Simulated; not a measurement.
# Mg2Tl: a trial structure relaxed, part 3 of 3

Where does Mg2Tl go from the start given, structure listed in a database for this formula (P-62m, No. 189)?

DFT PBE, scalar-relativistic, plane waves, PAW. The steps go on from the part before.

## (4) Variant: occupations.method tetrahedron, width left out

File input.yaml:

```yaml
crystal:
  lattice:
    - [8.2187884791, 0.0, 0.0]
    - [-4.1093942396, 7.1176796112, 0.0]
    - [0.0, 0.0, 3.6951527179]
  atoms:
    - { symbol: Mg, position: [0.2828600543, 0.0, 0.0] }
    - { symbol: Mg, position: [0.3756892909, 0.3756892909, 0.5] }
    - { symbol: Mg, position: [0.0, 0.2828600543, 0.0] }
    - { symbol: Mg, position: [0.6243107091, 0.0, 0.5] }
    - { symbol: Mg, position: [0.0, 0.6243107091, 0.5] }
    - { symbol: Mg, position: [0.7171399457, 0.7171399457, 0.0] }
    - { symbol: Tl, position: [0.3333333333, 0.6666666667, 0.0] }
    - { symbol: Tl, position: [0.0, 0.0, 0.5] }
    - { symbol: Tl, position: [0.6666666667, 0.3333333333, 0.0] }
basis:
  ecutwfc: 420
kpoints:
  mp_grid: { grid: [6, 6, 10] }
hamiltonian:
  xc: pbe
scf:
  occupations: { method: tetrahedron }
output:
  forces: true
  eigenvalues: true
  stress: true
```

The run is started by

```bash
$ dft run input.yaml --threads 1 --pin off --max-ram 2560MiB --backend cpu --events-out ev --progress --plain --runs-dir out
```

What it wrote, cut to the lines that bear on the results:

```text
Warning: output.forces, output.stress, relax.cell or npt_langevin: where a Kohn–Sham band that disperses or a degenerate level is filled in part under the method tetrahedron, the forces or the stress that this run publishes need not agree with its energy (scf.occupations.method in the [...]
Warning: RAYON_NUM_THREADS=1 ignored (pool sized by the plan → 1); use --threads N
[...]
Pseudopotentials: kind: paw
Pseudopotential: Mg, paw, valence charge 10, recommended cutoff 420 eV (normal), Mg.paw
Pseudopotential: Tl, paw, valence charge 13, recommended cutoff 420 eV (normal), Tl.paw
[...]
  atom   2  Mg    -0.00306393    -0.00530688     0.00000000
  atom   3  Mg     0.00034662    -0.00060036     0.00000000
  atom   4  Mg     0.00612785     0.00000000     0.00000000
  atom   5  Mg    -0.00306393     0.00530688     0.00000000
  atom   6  Mg     0.00034662     0.00060036     0.00000000
  atom   7  Tl     0.00000000     0.00000000     0.00000000
  atom   8  Tl     0.00000000    -0.00000000     0.00000000
[...]
--- Stress (GPa, compression-positive) ---
       -0.107300       0.000000       0.000000
        0.000000      -0.107300       0.000000
        0.000000       0.000000      -0.016211
  P = ⅓ Tr σ = -0.0769 GPa (-0.769 kbar)
--- Band table (eV; the first three rows and the last of 42) ---
[...]
```

Wall time 30 s (1 thread of Intel Xeon Platinum 8488C (Sapphire Rapids), shared host); peak memory 0.66 GiB.

```csv
run,ending,energy change,pressure (GPa),gap (eV),force (eV/Å),cycles,time
step 3,converged,0,0.0,0.00,0.00,-,3 min
variant,converged,+1.0 meV/atom (σ→0),-0.1,0.00,0.01,7,30 s
```

Changing the smearing moves the energy by +1.0 meV/atom (σ→0 values).

## (5) Results

This closing draws on all 3 parts. Changes of volume or cell count from the first structure of part 1.

Formation energies count from the elements, computed with the same settings in runs not shown here.

| quantity | value |
| --- | --- |
| cell | a = 8.219 Å, b = 8.219 Å, c = 3.695 Å, α = 90.00°, β = 90.00°, γ = 120.00° |
| space group | P-62m (No. 189) |
| volume | 24.02 Å³/atom |
| gap on the mesh | none (metal) |
| formation energy from the elements | -0.033 eV/atom |

The space group stayed P-62m, and from the first guess the volume went from 23.09 to 24.02 Å³/atom. With -0.03 eV/atom it lies under the elements, which doesn't yet make it stable against other compounds of them. The runs treat Tl without spin-orbit coupling.
